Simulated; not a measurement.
# SbAs: a response run at many settings, part 2 of 3

The task, for SbAs: find the equilibrium cell, relax to small forces and stress and test how the response depends on the settings, sound and unsound.

DFT PBE, scalar-relativistic, plane waves, PAW.

### 5 Relaxing to 0.001 eV/Å, with the smearing for a metal

The response runs start from a cell at rest, found with their own mesh and filling of the bands.

Input file input.yaml:

```yaml
crystal:
  lattice:
    - [2.0698325124, 1.1950183582, 3.3737354322]
    - [-2.0698325124, 1.1950183582, 3.3737354322]
    - [0.0, -2.3900367164, 3.3737354322]
  atoms:
    - { symbol: Sb, position: [0.5, 0.5, 0.5] }
    - { symbol: As, position: [0.0, 0.0, 0.0] }
basis:
  ecutwfc: 420
kpoints:
  mp_grid: { grid: [12, 12, 12] }
hamiltonian:
  xc: pbe
scf:
  occupations: { method: fermi_dirac, width: 0.15 }
output:
  forces: true
  stress: true
  eigenvalues: true
relax:
  adjacent_minimum: "off"
  f_tol: 0.001
  max_steps: 60
  cell: { stress_tol: 0.01 }
```

Started as:

```sh
$ dft run input.yaml --threads 1 --pin off --max-ram 2560MiB --backend cpu --events-out ev --progress --plain --runs-dir out
```

Standard output:

```text
Warning: RAYON_NUM_THREADS=1 ignored (pool sized by the plan → 1); use --threads N
[... 9 set-up lines as earlier in the session ...]
Crystal: 2 atoms, lattice volume = 50.069 Å³
Basis set: ecut = 420 eV, 941 PW (Γ), exchange–correlation on 60×60×60 points (8 copies of the dense FFT grid, shifted against one another)
Bands: 19, of which v1, the nominal top of the filled ones, is band 15 counted from 1 (14 counted from 0)
[... 2 set-up lines as earlier in the session ...]
k-points: 189 of 1728
[... 8 set-up lines as earlier in the session ...]
SCF iter   1: F=—  HF=-11340.546625 eV  |F-HF|=—  |Δ(HF+E_count)|=         —  Δρ=1.44e-3  dr2=2.02e-3  ethr=1.77e-3  ⟨swp⟩=5.3  Hψ=16968  notcnv=0
preconditioner: auto → Kerker (q_TF=auto, 2.505 Å⁻¹)  [metal: Δε(μ)=0.034 eV  Ē_g=9.291 eV  σ=0.150 eV  W_gap=0.06  n_scr=14 (ndim 8)  ℏωp=16.6 eV  f_vac=0.003  D(μ)=0.89/eV (n_scr^D=0)]
SCF iter   2: F=—  HF=-11340.545441 eV  |F-HF|=—  |Δ(HF+E_count)|=   1.18e-3  Δρ=5.84e-4  dr2=3.01e-4  ethr=6.73e-6  ⟨swp⟩=2.0  Hψ=6279  notcnv=0
SCF iter   3: F=—  HF=-11340.545433 eV  |F-HF|=—  |Δ(HF+E_count)|=   8.55e-6  Δρ=1.93e-4  dr2=2.51e-5  ethr=1.00e-6  ⟨swp⟩=2.1  Hψ=4216  notcnv=0
SCF iter   4: F=—  HF=-11340.545438 eV  |F-HF|=—  |Δ(HF+E_count)|=   5.66e-6  Δρ=7.99e-5  dr2=1.80e-6  ethr=8.37e-8  ⟨swp⟩=2.0  Hψ=6350  notcnv=0
SCF iter   5: F=—  HF=-11340.545440 eV  |F-HF|=—  |Δ(HF+E_count)|=   1.43e-6  Δρ=2.96e-5  dr2=2.51e-7  ethr=6.01e-9  ⟨swp⟩=2.0  Hψ=6408  notcnv=0
SCF iter   6: F=-11340.545440 eV  HF=-11340.545440 eV  |F-HF|=2.90e-9  |Δ(HF+E_count)|=   2.54e-7  Δρ=6.21e-6  dr2=1.37e-8  ethr=3.33e-10  ⟨swp⟩=5.9  Hψ=16595  notcnv=0
SCF 1 converged in 6 iterations: F = -11340.545440 eV  dr2 = 1.37e-8
relax step   1: F+E_penalty+E_count = -11340.54543997 eV  Δ(F+E_penalty+E_count) = +0.000e0 eV  max|allowed force component| = 9.969e-29 eV/Å  Δτ_max = 0.0000 Å  P = +0.021 GPa  Ω = 50.069 Å³  (6 SCF iters, dr2 threshold 1.00e-7 eV, accepted)
Crystal: 2 atoms, lattice volume = 50.097 Å³
[... 2 set-up lines as earlier in the session ...]
iter 1 solved again at ethr=1.41e-9 eV; its pass at ethr=3.10e-3 eV (dr2=4.23e-7 eV) is discarded
SCF iter   1: F=—  HF=-11340.545446 eV  |F-HF|=—  |Δ(HF+E_count)|=         —  Δρ=2.49e-5  dr2=3.27e-7  ethr=1.41e-9  ⟨swp⟩=3.0  Hψ=21867  notcnv=0
preconditioner: auto → Kerker (q_TF=auto, 2.505 Å⁻¹)  [metal: Δε(μ)=0.038 eV  Ē_g=9.289 eV  σ=0.150 eV  W_gap=0.06  n_scr=14 (ndim 8)  ℏωp=16.6 eV  f_vac=0.000  D(μ)=0.88/eV (n_scr^D=0)]
SCF iter   2: F=—  HF=-11340.545445 eV  |F-HF|=—  |Δ(HF+E_count)|=   9.81e-7  Δρ=1.66e-5  dr2=1.61e-7  ethr=1.09e-9  ⟨swp⟩=1.0  Hψ=3591  notcnv=0
SCF iter   3: F=—  HF=-11340.545445 eV  |F-HF|=—  |Δ(HF+E_count)|=   3.53e-8  Δρ=4.24e-6  dr2=1.52e-8  ethr=5.36e-10  ⟨swp⟩=2.1  Hψ=4626  notcnv=0
SCF iter   4: F=-11340.545445 eV  HF=-11340.545445 eV  |F-HF|=1.52e-9  |Δ(HF+E_count)|=   1.03e-9  Δρ=2.14e-6  dr2=2.71e-9  ethr=2.98e-11  ⟨swp⟩=4.2  Hψ=12630  notcnv=0
SCF 2 converged in 4 iterations: F = -11340.545445 eV  dr2 = 2.71e-9
relax step   2: F+E_penalty+E_count = -11340.54544497 eV  Δ(F+E_penalty+E_count) = -5.006e-6 eV  max|allowed force component| = 4.207e-30 eV/Å  Δτ_max = 0.0000 Å  P = -0.016 GPa  Ω = 50.097 Å³  energy of the carried Pulay correction = -5.276e-6 eV  (4 SCF iters, dr2 threshold 8.94e-9 eV, accepted)
Crystal: 2 atoms, lattice volume = 50.085 Å³
iter 1 solved again at ethr=2.92e-10 eV; its pass at ethr=3.10e-3 eV (dr2=8.76e-8 eV) is discarded
SCF iter   1: F=—  HF=-11340.545450 eV  |F-HF|=—  |Δ(HF+E_count)|=         —  Δρ=1.11e-5  dr2=6.54e-8  ethr=2.92e-10  ⟨swp⟩=3.0  Hψ=21865  notcnv=0
preconditioner: auto → Kerker (q_TF=auto, 2.505 Å⁻¹)  [metal: Δε(μ)=0.038 eV  Ē_g=9.291 eV  σ=0.150 eV  W_gap=0.06  n_scr=14 (ndim 8)  ℏωp=16.6 eV  f_vac=0.000  D(μ)=0.88/eV (n_scr^D=0)]
SCF iter   2: F=—  HF=-11340.545449 eV  |F-HF|=—  |Δ(HF+E_count)|=   9.99e-7  Δρ=7.32e-6  dr2=3.05e-8  ethr=2.18e-10  ⟨swp⟩=1.0  Hψ=3591  notcnv=0
SCF iter   3: F=—  HF=-11340.545449 eV  |F-HF|=—  |Δ(HF+E_count)|=   2.53e-9  Δρ=1.49e-6  dr2=1.80e-9  ethr=1.02e-10  ⟨swp⟩=2.0  Hψ=4569  notcnv=0
SCF iter   4: F=-11340.545449 eV  HF=-11340.545449 eV  |F-HF|=1.53e-10  |Δ(HF+E_count)|=  4.53e-10  Δρ=8.76e-7  dr2=4.40e-10  ethr=4.52e-12  ⟨swp⟩=4.2  Hψ=12617  notcnv=0
SCF 3 converged in 4 iterations: F = -11340.545449 eV  dr2 = 4.40e-10
relax step   3: F+E_penalty+E_count = -11340.54544945 eV  Δ(F+E_penalty+E_count) = -4.472e-6 eV  max|allowed force component| = 6.311e-30 eV/Å  Δτ_max = 0.0000 Å  P = +0.000 GPa  Ω = 50.085 Å³  energy of the carried Pulay correction = -2.971e-6 eV  (4 SCF iters, dr2 threshold 1.36e-9 eV, accepted)
[... 1 set-up line as earlier in the session ...]
iter 1 solved again at ethr=1.69e-7 eV; its pass at ethr=3.10e-3 eV (dr2=5.08e-5 eV) is discarded
SCF iter   1: F=—  HF=-11340.545451 eV  |F-HF|=—  |Δ(HF+E_count)|=         —  Δρ=1.78e-6  dr2=7.61e-10  ethr=1.69e-7  ⟨swp⟩=2.8  Hψ=25362  notcnv=0
eigensolver tolerance schedule: the retry pair's looser diagonalisation over-reported the residual by 66793.27 of it (diagonalisation noise at an unbounded share of the residual, at the tolerance the schedule requests for it); recorded, not acted on — ethr = c·dr2/N_el stays at c = 1.0e-1
SCF iter   2: F=—  HF=-11340.545450 eV  |F-HF|=—  |Δ(HF+E_count)|=   1.14e-6  Δρ=9.42e-7  dr2=2.98e-10  ethr=2.54e-12  ⟨swp⟩=3.5  Hψ=8716  notcnv=0
SCF iter   3: F=—  HF=-11340.545450 eV  |F-HF|=—  |Δ(HF+E_count)|=  1.18e-10  Δρ=5.41e-7  dr2=1.30e-10  ethr=9.93e-13 (applied; sched 1.00e-12)  ⟨swp⟩=2.0  Hψ=5501  notcnv=0
SCF iter   4: F=—  HF=-11340.545450 eV  |F-HF|=—  |Δ(HF+E_count)|=  7.09e-11  Δρ=2.77e-7  dr2=3.62e-11  ethr=4.35e-13 (applied; sched 1.00e-12)  ⟨swp⟩=2.3  Hψ=4487  notcnv=0
SCF iter   5: F=—  HF=-11340.545450 eV  |F-HF|=—  |Δ(HF+E_count)|=  2.36e-11  Δρ=1.28e-7  dr2=5.57e-12  ethr=1.21e-13 (applied; sched 1.00e-12)  ⟨swp⟩=2.6  Hψ=6311  notcnv=0
SCF iter   6: F=—  HF=-11340.545450 eV  |F-HF|=—  |Δ(HF+E_count)|=    0.00e0  Δρ=9.10e-8  dr2=1.79e-12  ethr=1.86e-14 (applied; sched 1.00e-12)  ⟨swp⟩=2.0  Hψ=6417  notcnv=0
SCF iter   7: F=-11340.545450 eV  HF=-11340.545450 eV  |F-HF|=1.82e-12  |Δ(HF+E_count)|=  1.82e-12  Δρ=2.29e-8  dr2=1.27e-13  ethr=1.00e-12  ⟨swp⟩=4.6  Hψ=12240  notcnv=0
SCF 4 converged in 7 iterations: F = -11340.545450 eV  dr2 = 1.27e-13
relax step   4: F+E_penalty+E_count = -11340.54544980 eV  Δ(F+E_penalty+E_count) = -3.534e-7 eV  max|allowed force component| = 2.104e-30 eV/Å  Δτ_max = 0.0000 Å  P = +0.000 GPa  Ω = 50.085 Å³  stress off target by 4.75e-5 GPa  SCF on the basis re-selected at this cell (its energy is not comparable with the rows above)  (7 SCF iters)
basis re-selected at this cell: Δ(F+E_penalty+E_count) = -3.534e-7 eV, ΔP = +0.000 GPa vs the last step (what re-selecting the basis moved, of the pressure what is left beyond the Pulay correction that the steps carried, after the strain that the cell walked since its last selection, with what the two solves' SCF thresholds leave and, on support functions, any second-order correction that the steps lacked; it is no measure of the basis error at this ecutwfc). This SCF's stress stands 4.75e-5 GPa from its target on what of the cell is left free (relax.cell.stress_tol is 1.00e-2 GPa) and its largest allowed force component is 2.10e-30 eV/Å (relax.f_tol is 1.00e-3 eV/Å): within both
SCF converged after 7 iterations
Free energy (F): -11340.545450 eV
Harris-Foulkes:  -11340.545450 eV  (|F-HF|=1.82e-12)
Internal energy: -11340.479482 eV  (E = F + TS)
E sigma→0 (E₀):  -11340.512466 eV
Entropy (-TS):   -0.065968 eV (-32.984 meV/atom)
Fermi energy:    10.546263 eV
--- Per-component energies (eV) ---
  E_band       = -390.092715
  E_kinetic    = 308.723978
  E_local      = -3188.392532  (includes V_loc(G=0)·N_el)
  E_nonlocal   = -308.945883
  E_hartree    = 1617.226052
  E_xc         = -217.529903
  E_vxc        = -175.284686  (∫ρ·V_xc dr)
  E_paw        = -6409.512082  (= ΣΔE_a)
  E_vpaw       = -260.645702  (= ΣTr[D̂ρ^β])
  E_aug_tail   = 0.000007  (compensation charges beyond the density's cutoff)
  E_ewald      = -3142.049119
  E_smearing   = -0.065968  (= −TS)
  E_closure    = -0.000000  (closes the sum)
  Σ components = -11340.545450   (vs F -11340.545450, Δ=0.00e0)
--- Forces (eV/Å), atoms counted from 1 ---
  atom   1  Sb     0.00000000     0.00000000     0.00000000
  atom   2  As    -0.00000000     0.00000000     0.00000000
  max |Σ_I F_I| component: 4.21e-30 eV/Å
--- Stress (GPa, compression-positive) ---
        0.000047       0.000000      -0.000000
        0.000000       0.000047      -0.000000
       -0.000000      -0.000000       0.000037
  P = ⅓ Tr σ = 0.0000 GPa (0.000 kbar)
--- Band table (eV; the first three rows and the last of 189) ---
  k-point 0: bands = ["-25.1820", "-25.1820", "-25.1779", "-25.1779", "-25.1779", "-18.7430", "-18.7430", "-18.7430", "-18.7412", "-18.7412", "-2.9679", "5.5220", "8.7820", "8.7820", "8.7820", "14.1981", "14.1981", "14.1981", "15.9413"]
  k-point 1: bands = ["-25.1820", "-25.1820", "-25.1779", "-25.1779", "-25.1779", "-18.7429", "-18.7427", "-18.7427", "-18.7414", "-18.7414", "-2.8867", "5.1402", "8.7955", "8.7955", "9.0075", "13.8015", "13.8015", "13.8870", "15.8707"]
  k-point 2: bands = ["-25.1818", "-25.1818", "-25.1778", "-25.1777", "-25.1777", "-18.7429", "-18.7429", "-18.7426", "-18.7409", "-18.7409", "-2.6444", "4.2555", "8.8444", "8.8444", "9.4324", "12.9733", "12.9733", "13.2146", "15.9356"]
  k-point 188: bands = ["-25.1814", "-25.1814", "-25.1775", "-25.1772", "-25.1772", "-18.7460", "-18.7460", "-18.7414", "-18.7364", "-18.7364", "-0.6132", "0.5407", "9.5745", "9.5745", "10.3235", "10.3235", "10.3508", "11.1709", "19.5544"]
--- Relaxed structure (3 steps of the walk, 3 accepted, 1 SCFs on fresh bases) ---
  F+E_penalty+E_count = -11340.54544980 eV   max|allowed force component| = 2.104e-30 eV/Å   (the final SCF, on the basis selected at the relaxed cell)
  cell:  # Å, volume = 50.0851 Å³
    - [2.0687650764410903, 1.19440207377336, 3.3782803021328784]
    - [-2.0687650764410903, 1.19440207377336, 3.3782803021328784]
    - [8.498497653610616e-34, -2.3888041475467205, 3.3782803021328784]
  atoms:
    - { symbol: Sb, position: [0.5000000000000001, 0.5000000000000001, 0.5000000000000001] }
    - { symbol: As, position: [-5.9179127467081965e-36, 1.1467938609748305e-35, 2.7750129315200534e-36] }
```

Wall time 83 s (1 thread of Intel Xeon at 2.50GHz (Skylake/Cascade Lake), shared host); peak memory 0.48 GiB.

Step by step:

```
step  E - E(step 1) (eV/cell)  largest force component (eV/Å)  pressure (GPa)  volume (Å³)
   1                   0.0000                          0.0000            0.02        50.07
   2                   0.0000                          0.0000           -0.02        50.10
   3                   0.0000                          0.0000            0.00        50.09
   4                   0.0000                          0.0000            0.00        50.09
```

Step 1 is the start. Step 4 repeats the geometry before it on a plane-wave basis chosen anew for that cell, so its energy need not be comparable with the rows above.

Lengths and angles in the start's conventional setting:

|  | before | after | change |
| --- | --- | --- | --- |
| a (Å) | 5.851 | 5.851 | 0.0 % |
| b (Å) | 5.851 | 5.851 | 0.0 % |
| c (Å) | 5.851 | 5.851 | 0.0 % |
| α (°) | 90.07 | 90.00 | -0.1 % |
| β (°) | 89.93 | 90.00 | +0.1 % |
| γ (°) | 89.93 | 90.00 | +0.1 % |
| volume (Å³/atom) | 25.03 | 25.04 | 0.0 % |
| shortest distance (Å) | 2.925 | 2.926 | 0.0 % |
| space group (0.01 Å) | Fm-3m | Fm-3m | same |

### 6 Variant: mp_grid.grid [6, 6, 6], pseudopotentials.kind nc

Input file input.yaml:

```yaml
crystal:
  lattice:
    - [2.0687650764, 1.1944020738, 3.3782803021]
    - [-2.0687650764, 1.1944020738, 3.3782803021]
    - [0.0, -2.3888041475, 3.3782803021]
  atoms:
    - { symbol: Sb, position: [0.5, 0.5, 0.5] }
    - { symbol: As, position: [0.0, 0.0, 0.0] }
basis:
  ecutwfc: 420
kpoints:
  mp_grid: { grid: [6, 6, 6] }
hamiltonian:
  xc: pbe
  pseudopotentials: { kind: nc }
scf:
  occupations: { method: fermi_dirac, width: 0.15 }
output:
  forces: true
  eigenvalues: true
  stress: true
```

Started as:

```sh
$ dft run input.yaml --threads 1 --pin off --max-ram 2560MiB --backend cpu --events-out ev --progress --plain --runs-dir out
```

Standard output, cut to the lines that bear on the results:

```text
Warning: basis.ecutwfc = 420 eV is below the records' recommended 1142.878222 eV, and the density's cutoff is lower with it unless basis.ecutrho_ratio is high enough to keep the records' density cutoff: compare with a run at a higher cutoff
Warning: RAYON_NUM_THREADS=1 ignored (pool sized by the plan → 1); use --threads N
[...]
Pseudopotentials: kind: nc
Pseudopotential: Sb, nc, valence charge 15, recommended cutoff 1088.45545 eV (normal), Sb.nc.paw
Pseudopotential: As, nc, valence charge 15, recommended cutoff 1142.878222 eV (normal), As.nc.paw
[... 1 set-up line as earlier in the session ...]
[...]
--- Forces (eV/Å), atoms counted from 1 ---
  atom   1  Sb     0.00000000    -0.00000000    -0.00000000
  atom   2  As    -0.00000000    -0.00000000     0.00000000
[...]
--- Stress (GPa, compression-positive) ---
       -4.849441      -0.000000      -0.000000
        0.000000      -4.849441      -0.000000
        0.000000      -0.000000      -4.849441
  P = ⅓ Tr σ = -4.8494 GPa (-48.494 kbar)
--- Band table (eV; the first three rows and the last of 16) ---
  k-point 0: bands = ["-21.8183", "-21.8183", "-20.3425", "-20.3425", "-20.3425", "-14.9332", "-14.9332", "-14.3367", "-14.3367", "-14.3367", "-3.3436", "3.7696", "9.0157", "9.0157", "9.0157", "14.2043", "14.2043", "14.2043", "17.9267"]
[...]
```

Run time: 3.4 s. Hardware: 1 thread of Intel Xeon at 2.50GHz (Skylake/Cascade Lake), shared host; peak memory 0.25 GiB.

```
    run     ending   energy change  pressure (GPa)  gap (eV)  force (eV/Å)  cycles   time
 step 5  converged               -             0.0      0.00          0.00      21   83 s
variant  converged  not comparable            -4.8      0.29          0.00       8  3.4 s
```

After a change of potentials the difference of the totals has no physical meaning; the pressure goes from 0.0 to -4.8 GPa and a gap of 0.29 eV opens on the mesh. The k-point mesh changed too. The cutoff is far under what these potentials recommend, so these values carry a basis error that can be large.

### 7 The reference run: phonons at Γ

Input file input.yaml:

```yaml
crystal:
  lattice:
    - [2.0687650764, 1.1944020738, 3.3782803021]
    - [-2.0687650764, 1.1944020738, 3.3782803021]
    - [0.0, -2.3888041475, 3.3782803021]
  atoms:
    - { symbol: Sb, position: [0.5, 0.5, 0.5] }
    - { symbol: As, position: [0.0, 0.0, 0.0] }
basis:
  ecutwfc: 420
kpoints:
  mp_grid: { grid: [12, 12, 12] }
hamiltonian:
  xc: pbe
scf:
  occupations: { method: fermi_dirac, width: 0.15 }
output:
  eigenvalues: true
phonons:
  method: dfpt
```

Started as:

```sh
$ dft run input.yaml --threads 1 --pin off --max-ram 2560MiB --backend cpu --events-out ev --progress --plain --runs-dir out
```

Standard output, cut to the lines that bear on the results:

```text
Warning: RAYON_NUM_THREADS=1 ignored (pool sized by the plan → 1); use --threads N
[...]
[... 4 set-up lines as earlier in the session ...]
[...]
Crystal: 2 atoms, lattice volume = 50.085 Å³
[...]
  k mesh reduced under 6 symmetry operations, with k and −k counted as one. Each operation leaves every solved perturbation unchanged. A smaller set is not used because it would not reduce the number of displacements times k-points to solve
  ASR residual: 1.527e-4 → 0.000e0 eV/Å²; symmetrization residual: 1.208e-5 eV/Å²
  ASR residual per site (eV/Å²): 8.66e-5 1.53e-4
  Γ frequencies (cm⁻¹): -138.57 -138.57 -138.57 0.00 0.00 0.00
  non-analytic LO–TO correction: not included (Born effective charges unavailable; polar crystals: no LO–TO splitting at Γ)
```

Wall time 1.8 min (1 thread of Intel Xeon at 2.50GHz (Skylake/Cascade Lake), shared host); peak memory 0.85 GiB.

The optical modes at Γ, the three translations left out (i: imaginary):

```
cm⁻¹    THz  modes
139i  4.15i      3
```

### 8 Changed: cutoff 800 eV

Changes to input.yaml since step 7:

```diff
@@ -9,3 +9,3 @@
 basis:
-  ecutwfc: 420
+  ecutwfc: 800
 kpoints:
```

Started as:

```sh
$ dft run input.yaml --threads 1 --pin off --max-ram 2560MiB --backend cpu --events-out ev --progress --plain --runs-dir out
```

Standard output, cut to the lines that bear on the results:

```text
[...]
SCF converged after 9 iterations
Free energy (F): -11340.547752 eV
[...]
E sigma→0 (E₀):  -11340.514766 eV
Entropy (-TS):   -0.065972 eV (-32.986 meV/atom)
Fermi energy:    10.546179 eV
[...]
--- Band table (eV; the first three rows and the last of 189) ---
[...]
  ASR residual: 1.574e-4 → 0.000e0 eV/Å²; symmetrization residual: 1.370e-5 eV/Å²
  ASR residual per site (eV/Å²): 8.04e-5 1.57e-4
  Γ frequencies (cm⁻¹): -138.62 -138.62 -138.62 0.00 0.00 0.00
  non-analytic LO–TO correction: not included (Born effective charges unavailable; polar crystals: no LO–TO splitting at Γ)
```

It took 4.3 min on 1 thread of Intel Xeon at 2.50GHz (Skylake/Cascade Lake), shared host; peak memory 1.7 GiB.

### 9 Changed: occupations cold, width 0.3 eV

Changes to input.yaml since step 8:

```diff
@@ -9,3 +9,3 @@
 basis:
-  ecutwfc: 800
+  ecutwfc: 420
 kpoints:
@@ -15,3 +15,3 @@
 scf:
-  occupations: { method: fermi_dirac, width: 0.15 }
+  occupations: { method: cold, width: 0.3 }
 output:
```

Started as:

```sh
$ dft run input.yaml --threads 1 --pin off --max-ram 2560MiB --backend cpu --events-out ev --progress --plain --runs-dir out
```

Standard output, cut to the lines that bear on the results:

```text
[...]
SCF converged after 9 iterations
Stability not checked: this state was not tested for a lower state beside it, because cold or Methfessel-Paxton smearing, or corrected tetrahedra, fill the levels in a way that the test cannot read (fill_not_monotonic; see scf.lower_state_search)
Free energy (F): -11340.514044 eV
[...]
E sigma→0 (E₀):  -11340.513144 eV
Entropy (-TS):   -0.002698 eV (-1.349 meV/atom)
[...]
  ASR residual: 4.322e-5 → 0.000e0 eV/Å²; symmetrization residual: 1.419e-5 eV/Å²
  ASR residual per site (eV/Å²): 3.77e-5 4.32e-5
  Γ frequencies (cm⁻¹): -155.40 -155.40 -155.40 0.00 0.00 0.00
  non-analytic LO–TO correction: not included (Born effective charges unavailable; polar crystals: no LO–TO splitting at Γ)
```

Wall time 1.7 min (1 thread of Intel Xeon at 2.50GHz (Skylake/Cascade Lake), shared host); peak memory 0.85 GiB.

### 10 Changed: Raman tensors without the field response

Changes to input.yaml since step 9:

```diff
@@ -15,3 +15,4 @@
 scf:
-  occupations: { method: cold, width: 0.3 }
+  occupations: { method: fermi_dirac, width: 0.15 }
+  max_iter: 50
 output:
@@ -20 +21,3 @@
   method: dfpt
+  raman: true
+  dielectric: false
```

Started as:

```sh
$ dft run input.yaml --threads 1 --pin off --max-ram 2560MiB --backend cpu --events-out ev --progress --plain --runs-dir out
```

Standard output:

```text
Error: invalid value for `phonons.raman`: set without dielectric: true under method: dfpt — Raman tensors are formed of the response to a field; remove raman, or set dielectric: true
```

Wall time 0.05 s (1 thread of Intel Xeon at 2.50GHz (Skylake/Cascade Lake), shared host); peak memory 0.038 GiB.

The input was turned down before any cycle.

### 11 Changed: first atom moved 0.05 Å along x

Changes to input.yaml since step 10:

```diff
@@ -6,3 +6,3 @@
   atoms:
-    - { symbol: Sb, position: [0.5, 0.5, 0.5] }
+    - { symbol: Sb, position: [0.5120845041, 0.4879154959, 0.5] }
     - { symbol: As, position: [0.0, 0.0, 0.0] }
@@ -16,3 +16,3 @@
   occupations: { method: fermi_dirac, width: 0.15 }
-  max_iter: 50
+  max_iter: 60
 output:
@@ -21,3 +21 @@
   method: dfpt
-  raman: true
-  dielectric: false
```

Started as:

```sh
$ dft run input.yaml --threads 1 --pin off --max-ram 2560MiB --backend cpu --events-out ev --progress --plain --runs-dir out
```

Standard output, cut to the lines that bear on the results:

```text
Warning: RAYON_NUM_THREADS=1 ignored (pool sized by the plan → 1); use --threads N
zone centre: on kpoints.mp_grid the ground state, and the responses unless they are solved on pairs of k-points, stand on 476 of the mesh's 1728 k-points, reduced under 2 symmetry operations, with k and −k counted as one. Each operation leaves every solved displacement unchanged or reverses it
[...]
[... 1 set-up line as earlier in the session ...]
[...]
--- Phonons (Γ-DFPT): 4 representative perturbations + reference, on 476 of 1728 k-points (Σ response iterations 12) ---
  k mesh reduced under 2 symmetry operations, with k and −k counted as one. Each operation leaves every solved displacement unchanged or reverses it
  ASR residual: 1.148e-4 → 0.000e0 eV/Å²; symmetrization residual: 2.663e-6 eV/Å²
  ASR residual per site (eV/Å²): 2.20e-5 1.15e-4
  Γ frequencies (cm⁻¹): -136.45 -133.15 -128.75 0.00 0.00 0.00
  non-analytic LO–TO correction: not included (Born effective charges unavailable; polar crystals: no LO–TO splitting at Γ)
```

Run time: 7.1 min. Hardware: 1 thread of Intel Xeon at 2.50GHz (Skylake/Cascade Lake), shared host; peak memory 1.6 GiB.

(Continued in part 3 of 3.)
